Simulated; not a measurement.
# CO on a Ti(111) slab cut from the Im-3m phase: a probe moved over the surface at fixed height, part 2 of 2

Aim: map the energy of CO on a Ti(111) slab cut from the Im-3m phase (6 atoms of substrate and one adsorbate in a 1 × 1 cell) over two coordinates, and find its wells, ridges and stiffness.

DFT PBE+D3(BJ), scalar-relativistic, plane waves, PAW.

## 12. Changed: dispersion d4, ecutwfc left out

input.yaml reads:

```yaml
crystal:
  lattice:
    - [4.518955723, 0.0, 0.0]
    - [-2.2594778615, 3.9135304547, 0.0]
    - [0.0, 0.0, 23.2376940509]
  atoms:
    - { symbol: Ti, position: [0.6666666667, 0.3333333333, 0.1721341193] }
    - { symbol: Ti, position: [0.3333333333, 0.6666666667, 0.211829451] }
    - { symbol: Ti, position: [0.0, 0.0, 0.2515247828] }
    - { symbol: Ti, position: [0.6666666667, 0.3333333333, 0.2890012071] }
    - { symbol: Ti, position: [0.3333333333, 0.6666666667, 0.3194298608] }
    - { symbol: Ti, position: [0.0, 0.0, 0.3652554351] }
    - { symbol: O, position: [0.1666666667, 0.3333333333, 0.4943560246] }
    - { symbol: C, position: [0.1666666667, 0.3333333333, 0.5438445839] }
kpoints:
  mp_grid: { grid: [6, 6, 1] }
hamiltonian:
  xc: pbe
  pseudopotentials: { kind: paw, paw: { folder: soft_1 } }
  dispersion: d4
scf:
  occupations: { method: gaussian, width: 0.1 }
output:
  forces: true
  eigenvalues: true
efield:
  axis: 3
  dipole_correction: true
  ramp_width: 0.04
```

Run with:

```sh
$ dft run input.yaml --threads 1 --pin off --max-ram 3072MiB --backend cpu --events-out ev --progress --plain --runs-dir out
```

Output:

```text
Warning: RAYON_NUM_THREADS=1 ignored (pool sized by the plan → 1); use --threads N
Engine: dft, x86_64-unknown-linux-gnu
Pseudopotentials: kind: paw
Pseudopotential: Ti, paw, valence charge 12, recommended cutoff 420 eV (normal), <dir>
Pseudopotential: O, paw, valence charge 6, recommended cutoff 420 eV (normal), <dir>
Pseudopotential: C, paw, valence charge 4, recommended cutoff 420 eV (normal), <dir>
Functional definition: PBE
  parameter kappa = 0.804
  parameter beta = 0.06672455060314922
  exchange = pbe_x(kappa = kappa, mu = beta*pi^2/3)
  correlation = pbe_c(beta = beta)
Crystal: 8 atoms, lattice volume = 410.960 Å³
Basis set: ecut = 420 eV, 8003 PW (Γ), exchange–correlation on 64×64×320 points (8 copies of the dense FFT grid, shifted against one another)
Bands: 50, of which v1, the nominal top of the filled ones, is band 41 counted from 1 (40 counted from 0)
Symmetry: 2 space group operations
Space group: Cm (ITA 8), of the structure as read, at distance tolerance 7.4e-5 Å
k-points: 13 of 36 (time reversal used)
Non-local potential: Ti, projectors of the file, l = 0: 3, l = 1: 2, l = 2: 3, l = 3: 1
Non-local potential: O, projectors of the file, l = 0: 2, l = 1: 2, l = 2: 1
Non-local potential: C, projectors of the file, l = 0: 2, l = 1: 2, l = 2: 1
PAW form: soft (Blöchl's): semilocal exchange-correlation on the pseudo side does not see the compensation charge
PAW one-centre angular grid: Ti, 590 points (default); XC on 64 Gauss nodes
PAW one-centre angular grid: O, 110 points (default); XC on 64 Gauss nodes
PAW one-centre angular grid: C, 110 points (default); XC on 64 Gauss nodes
Initial density: superposition of atomic densities (neutral atoms: chi_scale 0, normalization atom)
Initial wavefunctions: pseudopotential atomic-orbital guess
Functional: x = pbe(κ = 0.804, μ = 0.2195149727645171), c = pbe(β = 0.06672455060314922)
SCF iter   1: F=—  HF=-15821.362814 eV  |F-HF|=—  |Δ(HF+E_count)|=         —  Δρ=7.05e-2  dr2=1.07e2  ethr=3.10e-3  p=-0.000 e·Å  D=-3.42e-7 V/Å  ΔV_dip=0.00 eV  dr2_dipole=3.34e-2  V_vac-E_F(+/−)=8.31/8.31 eV  ⟨swp⟩=9.2  Hψ=3178  notcnv=0
efield: sawtooth ramp at fractional position 0.8380 (placed from the atoms, in the widest stretch of the axis that holds none; the zero of the levels goes with the place), width 0.0400; the density the first Hamiltonian is built on has a dipole p = -0.000 e·Å; the dipole correction subtracts the counter field D = -3.42e-7 V/Å, which shifts the + side's vacuum level by +0.00 eV against the − side's; the planar-averaged density in the ramp window peaks in size at 2.1e-6 e/Å³
preconditioner: auto → LDOS  [metal: Δε(μ)=0.056 eV  Ē_g=3.929 eV  σ=0.100 eV  W_gap=0.30  n_scr=68 (ndim 8)  ℏωp=10.4 eV  f_vac=0.550  D(μ)=13.94/eV (n_scr^D=96)  β→1.0]
SCF iter   2: F=—  HF=-15821.314917 eV  |F-HF|=—  |Δ(HF+E_count)|=   4.79e-2  Δρ=8.85e-2  dr2=4.80e2  ethr=3.10e-3  p=0.215 e·Å  D=9.49e-2 V/Å  ΔV_dip=-2.20 eV  dr2_dipole=1.88e2  V_vac-E_F(+/−)=0.21/2.41 eV  ⟨swp⟩=13.8  Hψ=5360  notcnv=0  defer=33  recentre
SCF iter   3: F=—  HF=-15813.037983 eV  |F-HF|=—  |Δ(HF+E_count)|=    8.28e0  Δρ=4.36e-2  dr2=3.70e1  ethr=3.10e-3  p=0.033 e·Å  D=1.46e-2 V/Å  ΔV_dip=-0.34 eV  dr2_dipole=1.84e-2  V_vac-E_F(+/−)=6.20/6.52 eV  ⟨swp⟩=8.8  Hψ=3114  notcnv=0  defer=12
SCF iter   4: F=—  HF=-15816.799779 eV  |F-HF|=—  |Δ(HF+E_count)|=    3.76e0  Δρ=6.95e-2  dr2=1.35e2  ethr=3.10e-3  p=-0.917 e·Å  D=-4.04e-1 V/Å  ΔV_dip=9.38 eV  dr2_dipole=7.61e1  V_vac-E_F(+/−)=12.31/2.93 eV  ⟨swp⟩=7.8  Hψ=1785  notcnv=0  defer=30  recentre
SCF iter   5: F=—  HF=-15811.250592 eV  |F-HF|=—  |Δ(HF+E_count)|=    5.55e0  Δρ=2.44e-2  dr2=6.10e0  ethr=3.10e-3  p=-0.392 e·Å  D=-1.73e-1 V/Å  ΔV_dip=4.01 eV  dr2_dipole=3.20e-1  V_vac-E_F(+/−)=8.29/4.29 eV  ⟨swp⟩=4.5  Hψ=1558  notcnv=0  defer=16
SCF iter   6: F=—  HF=-15810.824011 eV  |F-HF|=—  |Δ(HF+E_count)|=   4.27e-1  Δρ=1.25e-2  dr2=3.11e0  ethr=3.10e-3  p=-0.448 e·Å  D=-1.97e-1 V/Å  ΔV_dip=4.59 eV  dr2_dipole=4.71e-1  V_vac-E_F(+/−)=8.53/3.95 eV  ⟨swp⟩=2.0  Hψ=887  notcnv=0  defer=16
SCF iter   7: F=—  HF=-15810.640540 eV  |F-HF|=—  |Δ(HF+E_count)|=   1.83e-1  Δρ=5.96e-3  dr2=8.59e-1  ethr=3.10e-3  p=-0.434 e·Å  D=-1.91e-1 V/Å  ΔV_dip=4.44 eV  dr2_dipole=4.89e-1  V_vac-E_F(+/−)=7.86/3.42 eV  ⟨swp⟩=2.0  Hψ=794  notcnv=0  defer=16
SCF iter   8: F=—  HF=-15810.512492 eV  |F-HF|=—  |Δ(HF+E_count)|=   1.28e-1  Δρ=3.87e-3  dr2=4.47e-1  ethr=1.05e-3  p=-0.269 e·Å  D=-1.18e-1 V/Å  ΔV_dip=2.75 eV  dr2_dipole=1.13e-1  V_vac-E_F(+/−)=6.21/3.47 eV  ⟨swp⟩=3.1  Hψ=960  notcnv=0  defer=17
SCF iter   9: F=—  HF=-15810.417130 eV  |F-HF|=—  |Δ(HF+E_count)|=   9.54e-2  Δρ=2.05e-3  dr2=2.15e-1  ethr=5.45e-4  p=-0.199 e·Å  D=-8.77e-2 V/Å  ΔV_dip=2.04 eV  dr2_dipole=9.52e-2  V_vac-E_F(+/−)=5.50/3.46 eV  ⟨swp⟩=2.0  Hψ=881  notcnv=0  defer=16
SCF iter  10: F=—  HF=-15810.327476 eV  |F-HF|=—  |Δ(HF+E_count)|=   8.97e-2  Δρ=1.94e-3  dr2=4.26e-2  ethr=2.63e-4  p=-0.046 e·Å  D=-2.04e-2 V/Å  ΔV_dip=0.47 eV  dr2_dipole=1.23e-3  V_vac-E_F(+/−)=3.91/3.44 eV  ⟨swp⟩=5.2  Hψ=1367  notcnv=0  defer=20
SCF iter  11: F=—  HF=-15810.320423 eV  |F-HF|=—  |Δ(HF+E_count)|=   7.05e-3  Δρ=7.02e-4  dr2=1.20e-2  ethr=5.20e-5  p=0.011 e·Å  D=4.67e-3 V/Å  ΔV_dip=-0.11 eV  dr2_dipole=6.08e-3  V_vac-E_F(+/−)=3.39/3.49 eV  ⟨swp⟩=4.6  Hψ=1315  notcnv=0  defer=13
SCF iter  12: F=—  HF=-15810.318648 eV  |F-HF|=—  |Δ(HF+E_count)|=   1.77e-3  Δρ=2.61e-4  dr2=1.57e-3  ethr=1.46e-5  p=-0.016 e·Å  D=-7.10e-3 V/Å  ΔV_dip=0.16 eV  dr2_dipole=4.68e-4  V_vac-E_F(+/−)=3.64/3.47 eV  ⟨swp⟩=2.2  Hψ=1013  notcnv=0  defer=16
SCF iter  13: F=—  HF=-15810.318510 eV  |F-HF|=—  |Δ(HF+E_count)|=   1.38e-4  Δρ=9.85e-5  dr2=1.14e-4  ethr=1.92e-6  p=-0.012 e·Å  D=-5.31e-3 V/Å  ΔV_dip=0.12 eV  dr2_dipole=3.27e-5  V_vac-E_F(+/−)=3.59/3.46 eV  ⟨swp⟩=2.0  Hψ=752  notcnv=0  defer=15
SCF iter  14: F=—  HF=-15810.318512 eV  |F-HF|=—  |Δ(HF+E_count)|=   2.45e-6  Δρ=8.89e-5  dr2=4.12e-5  ethr=1.39e-7  p=-0.011 e·Å  D=-4.73e-3 V/Å  ΔV_dip=0.11 eV  dr2_dipole=1.87e-6  V_vac-E_F(+/−)=3.57/3.46 eV  ⟨swp⟩=2.0  Hψ=847  notcnv=0  defer=15
SCF iter  15: F=—  HF=-15810.318714 eV  |F-HF|=—  |Δ(HF+E_count)|=   2.02e-4  Δρ=2.53e-5  dr2=3.15e-6  ethr=5.03e-8  p=-0.010 e·Å  D=-4.47e-3 V/Å  ΔV_dip=0.10 eV  dr2_dipole=1.48e-7  V_vac-E_F(+/−)=3.57/3.46 eV  ⟨swp⟩=2.0  Hψ=863  notcnv=0  defer=15
SCF iter  16: F=—  HF=-15810.318714 eV  |F-HF|=—  |Δ(HF+E_count)|=   2.03e-7  Δρ=7.34e-6  dr2=3.92e-7  ethr=3.85e-9  p=-0.010 e·Å  D=-4.56e-3 V/Å  ΔV_dip=0.11 eV  dr2_dipole=2.34e-8  V_vac-E_F(+/−)=3.57/3.46 eV  ⟨swp⟩=2.2  Hψ=869  notcnv=0  defer=15
SCF iter  17: F=-15810.318715 eV  HF=-15810.318715 eV  |F-HF|=1.26e-7  |Δ(HF+E_count)|=   3.92e-7  Δρ=3.31e-6  dr2=6.90e-8  ethr=1.22e-10  p=-0.010 e·Å  D=-4.58e-3 V/Å  ΔV_dip=0.11 eV  dr2_dipole=6.15e-9  V_vac-E_F(+/−)=3.57/3.46 eV  ⟨swp⟩=18.2  Hψ=3517  notcnv=0
SCF 1 converged in 17 iterations: F = -15810.318715 eV  dr2 = 6.90e-8
SCF converged after 17 iterations
Free energy (F): -15810.318715 eV
Harris-Foulkes:  -15810.318715 eV  (|F-HF|=1.26e-7)
Internal energy: -15810.255293 eV  (E = F + TS)
E sigma→0 (E₀):  -15810.287004 eV
Entropy (-TS):   -0.063422 eV (-7.928 meV/atom)
Fermi energy:    1.345225 eV
Dipole field:    D = -0.004504 V/Å  (p = -0.010228 e·Å, saw-weighted, corrected)
Work function:   Φ+ = 3.5669 eV   Φ− = 3.4622 eV
Levels:          The Fermi level and band energies are counted from a zero that moves with the ramp; work functions are not
--- Per-component energies (eV) ---
  E_band       = -1897.369309
  E_kinetic    = 1934.172774
  E_local      = -66430.883975  (includes V_loc(G=0)·N_el)
  E_nonlocal   = 447.668699
  E_hartree    = 32131.168491
  E_xc         = -806.809482
  E_vxc        = -1009.890531  (∫ρ·V_xc dr)
  E_paw        = -6518.879401  (= ΣΔE_a)
  E_vpaw       = -1100.236933  (= ΣTr[D̂ρ^β])
  E_aug_tail   = 0.000313  (compensation charges beyond the density's cutoff)
  E_efield     = 0.000023  (sawtooth field / dipole correction)
  E_vefield    = -0.513124  (∫n·V_field dr)
  E_ewald      = 23434.191746
  E_disp       = -0.884483  (pairwise vdW)
  E_smearing   = -0.063422  (= −TS)
  E_closure    = -0.000000  (closes the sum)
  Σ components = -15810.318715   (vs F -15810.318715, Δ=0.00e0)
--- Forces (eV/Å), atoms counted from 1 ---
  atom   1  Ti    -0.00000000    -0.00855229    -0.06494681
  atom   2  Ti     0.00000000     0.01314188     0.42196384
  atom   3  Ti    -0.00000000    -0.00270603    -0.47962692
  atom   4  Ti     0.00000000    -0.00738196     0.00116370
  atom   5  Ti     0.00000000    -0.00110142     0.03470897
  atom   6  Ti     0.00000000     0.08251985     0.10777447
  atom   7  O      0.00000000    -0.11377807     1.25279476
  atom   8  C     -0.00000000     0.03784890    -1.27403599
  max |Σ_I F_I| component: 2.04e-4 eV/Å
--- Band table (eV; the first three rows and the last of 13) ---
  k-point 0: bands = ["-55.6210", "-55.6179", "-55.0115", "-54.8772", "-54.7946", "-54.7031", "-31.9996", "-31.9658", "-31.9126", "-31.9118", "-31.8989", "-31.8933", "-31.4516", "-31.4514", "-31.4086", "-31.3070", "-31.3064", "-31.1578", "-31.1385", "-30.9858", "-30.9853", "-30.8622", "-30.8618", "-30.7646", "-24.6555", "-9.8599", "-7.2398", "-7.2207", "-4.7812", "-3.7647", "-1.8182", "-0.5350", "-0.5347", "0.0969", "0.4136", "0.4163", "0.6027", "0.9209", "0.9214", "1.1456", "1.1467", "1.2421", "1.3881", "1.3898", "1.9250", "2.0877", "2.1953", "2.1972", "2.5038", "2.5110"]
  k-point 1: bands = ["-55.6200", "-55.6174", "-55.0002", "-54.8806", "-54.8005", "-54.7070", "-32.0034", "-31.9712", "-31.9207", "-31.9120", "-31.9034", "-31.8944", "-31.4869", "-31.4835", "-31.3946", "-31.2611", "-31.2500", "-31.1677", "-31.1341", "-30.9816", "-30.9719", "-30.9033", "-30.8623", "-30.7621", "-24.6544", "-9.8543", "-7.2758", "-7.2286", "-4.7334", "-3.4493", "-1.6000", "-0.4750", "-0.3633", "-0.0367", "0.1393", "0.4770", "0.5126", "0.8541", "0.9670", "1.1405", "1.2580", "1.2918", "1.5159", "1.5976", "1.9718", "2.0920", "2.1519", "2.3317", "2.4700", "2.5537"]
  k-point 2: bands = ["-55.6181", "-55.6164", "-54.9715", "-54.8921", "-54.8136", "-54.7147", "-32.0119", "-31.9815", "-31.9378", "-31.9117", "-31.9086", "-31.8943", "-31.5285", "-31.5141", "-31.3354", "-31.2346", "-31.1998", "-31.1942", "-31.0648", "-31.0271", "-30.9718", "-30.9290", "-30.8648", "-30.7557", "-24.6523", "-9.8429", "-7.3438", "-7.2439", "-4.6397", "-2.5793", "-1.0685", "-0.5126", "-0.4004", "-0.1022", "0.0952", "0.4471", "0.6202", "0.6741", "0.9850", "1.1621", "1.2641", "1.4486", "1.7067", "1.8272", "1.9187", "2.1178", "2.1640", "2.2036", "2.4030", "2.6132"]
  k-point 12: bands = ["-55.6172", "-55.6160", "-54.9512", "-54.9017", "-54.8227", "-54.7182", "-32.0181", "-31.9883", "-31.9374", "-31.9160", "-31.9045", "-31.8916", "-31.5653", "-31.4832", "-31.3446", "-31.2567", "-31.1990", "-31.1451", "-31.1016", "-31.0005", "-30.9453", "-30.9331", "-30.8857", "-30.7505", "-24.6513", "-9.8378", "-7.3410", "-7.2853", "-4.5942", "-1.8560", "-0.8756", "-0.6348", "-0.6097", "-0.0869", "0.2142", "0.4934", "0.5925", "0.9764", "1.1365", "1.1829", "1.2685", "1.4606", "1.6951", "1.7661", "1.9160", "1.9774", "2.1400", "2.2132", "2.2916", "2.4126"]
```

Wall time 56 s (1 thread of AMD EPYC 7R43 (Zen 3), shared host); peak memory 0.63 GiB.

```csv
run,ending,energy change,gap (eV),force (eV/Å),cycles,time
step 11,converged,0,0.00,1.29,17,55 s
variant,converged,+185.6 meV/atom (offset of the dispersion model),0.00,1.27,17,56 s
```

Changing the dispersion term moves the energy by +185.6 meV/atom.

## 13. The run at (3/6, 2/6) of the map's two axes

input.yaml reads:

```yaml
crystal:
  lattice:
    - [4.518955723, 0.0, 0.0]
    - [-2.2594778615, 3.9135304547, 0.0]
    - [0.0, 0.0, 23.2376940509]
  atoms:
    - { symbol: Ti, position: [0.6666666667, 0.3333333333, 0.1721341193] }
    - { symbol: Ti, position: [0.3333333333, 0.6666666667, 0.211829451] }
    - { symbol: Ti, position: [0.0, 0.0, 0.2515247828] }
    - { symbol: Ti, position: [0.6666666667, 0.3333333333, 0.2890012071] }
    - { symbol: Ti, position: [0.3333333333, 0.6666666667, 0.3194298608] }
    - { symbol: Ti, position: [0.0, 0.0, 0.3652554351] }
    - { symbol: O, position: [0.5, 0.3333333333, 0.4943560246] }
    - { symbol: C, position: [0.5, 0.3333333333, 0.5438445839] }
basis:
  ecutwfc: 420
kpoints:
  mp_grid: { grid: [6, 6, 1] }
hamiltonian:
  xc: pbe
  pseudopotentials: { kind: paw, paw: { folder: soft_1 } }
  dispersion: d3bj
scf:
  occupations: { method: gaussian, width: 0.1 }
output:
  forces: true
  eigenvalues: true
efield:
  axis: 3
  dipole_correction: true
  ramp_width: 0.04
```

Run with:

```sh
$ dft run input.yaml --threads 1 --pin off --max-ram 3072MiB --backend cpu --events-out ev --progress --plain --runs-dir out
```

Output, cut to the lines that bear on the results:

```text
[...]
SCF converged after 17 iterations
Free energy (F): -15811.776529 eV
[...]
E sigma→0 (E₀):  -15811.744684 eV
Entropy (-TS):   -0.063690 eV (-7.961 meV/atom)
Fermi energy:    1.324416 eV
Dipole field:    D = -0.006812 V/Å  (p = -0.015471 e·Å, saw-weighted, corrected)
Work function:   Φ+ = 3.6232 eV   Φ− = 3.4649 eV
Levels:          The Fermi level and band energies are counted from a zero that moves with the ramp; work functions are not
[...]
--- Forces (eV/Å), atoms counted from 1 ---
  atom   1  Ti     0.00436182    -0.00080144     0.02661763
  atom   2  Ti    -0.00868793     0.00197652     0.47284527
  atom   3  Ti    -0.00155257    -0.00126891    -0.46313178
  atom   4  Ti     0.00490211    -0.00155774    -0.03217841
  atom   5  Ti    -0.00305127     0.00081490    -0.00446781
  atom   6  Ti     0.02235476     0.01891393    -0.01167206
  atom   7  O     -0.02546110    -0.02743993     1.37460936
  atom   8  C      0.00712476     0.00936568    -1.36284348
[...]
--- Band table (eV; the first three rows and the last of 20) ---
[...]
```

Wall time 78 s (1 thread of AMD EPYC 7R43 (Zen 3), shared host); peak memory 0.72 GiB.

From the log: work function 3.62 eV (top face), 3.46 eV (bottom face); dipole along +c -0.015 e·Å per cell.

## 14. The map

10 points were computed, 26 more follow by symmetry. Energies in meV, from the lowest computed point:

```
position of O7 along the second surface vector, from above Ti6 ↓, position of O7 along the first surface vector, from above Ti6 →  0/6  1/6  2/6  3/6  4/6  5/6
                                                                                                                              5/6   29   73  111  111   73   29
                                                                                                                              4/6   83  111  122  111   83   67
                                                                                                                              3/6  107  111  111  107  100  100
                                                                                                                              2/6   83   73   83  100  107  100
                                                                                                                              1/6   29   29   67  100  100   67
                                                                                                                              0/6    0   29   83  107   83   29
```

On the same grid, work function of the top face (eV):

| position of O7 along the second surface vector, from above Ti6 ↓, position of O7 along the first surface vector, from above Ti6 → | 0/6 | 1/6 | 2/6 | 3/6 | 4/6 | 5/6 |
| --- | --- | --- | --- | --- | --- | --- |
| 5/6 | 3.615 | 3.567 | 3.524 | 3.524 | 3.567 | 3.615 |
| 4/6 | 3.581 | 3.524 | 3.501 | 3.524 | 3.581 | 3.612 |
| 3/6 | 3.571 | 3.524 | 3.524 | 3.571 | 3.623 | 3.623 |
| 2/6 | 3.581 | 3.567 | 3.581 | 3.623 | 3.650 | 3.623 |
| 1/6 | 3.615 | 3.615 | 3.612 | 3.623 | 3.623 | 3.612 |
| 0/6 | 3.633 | 3.615 | 3.581 | 3.571 | 3.581 | 3.615 |

Energy (meV) at eleven even steps along the easiest path on the interpolated surface, from (0/6, 0/6) of the map's two axes: 0, 9, 31, 56, 82, 101, 103, 75, 43, 14, 0.

## 15. Results

This closing draws on all 2 parts.

| quantity | value |
| --- | --- |
| lowest point | the top site over a surface Ti atom, (0/6, 0/6) of the map's two axes |
| highest computed point | (2/6, 4/6) of the map's two axes, 122 meV above the lowest |
| work function of the top face (eV) | 3.501 at (2/6, 4/6) of the map's two axes to 3.650 at (4/6, 2/6) of the map's two axes; 3.633 at the lowest point |
| time for all points | 10 min on 1 thread, shared host |
| step 9, run with KSPACING 400 (against step 8) | refused |
| step 12, run with dispersion d4, ecutwfc left out (against step 11) | +185.6 meV/atom |

The lowest computed point is at the top site over a surface Ti atom, (0/6, 0/6) of the map's two axes. No other kind of well shows on this grid. The highest computed point, a threefold hollow over a second-layer Ti atom, (2/6, 4/6) of the map's two axes, lies 122 meV above the lowest. On the interpolated surface the easiest way out of the lowest well to its copy in the next cell or period passes a barrier of about 100 meV. The runs have no spin polarisation; a magnetic state may lie lower. The host is rigid and the atom is kept to this plane, so wells and barriers of the map are not those of diffusion. Spin polarisation is off in the runs that give these values; a magnetic solution could lie lower.
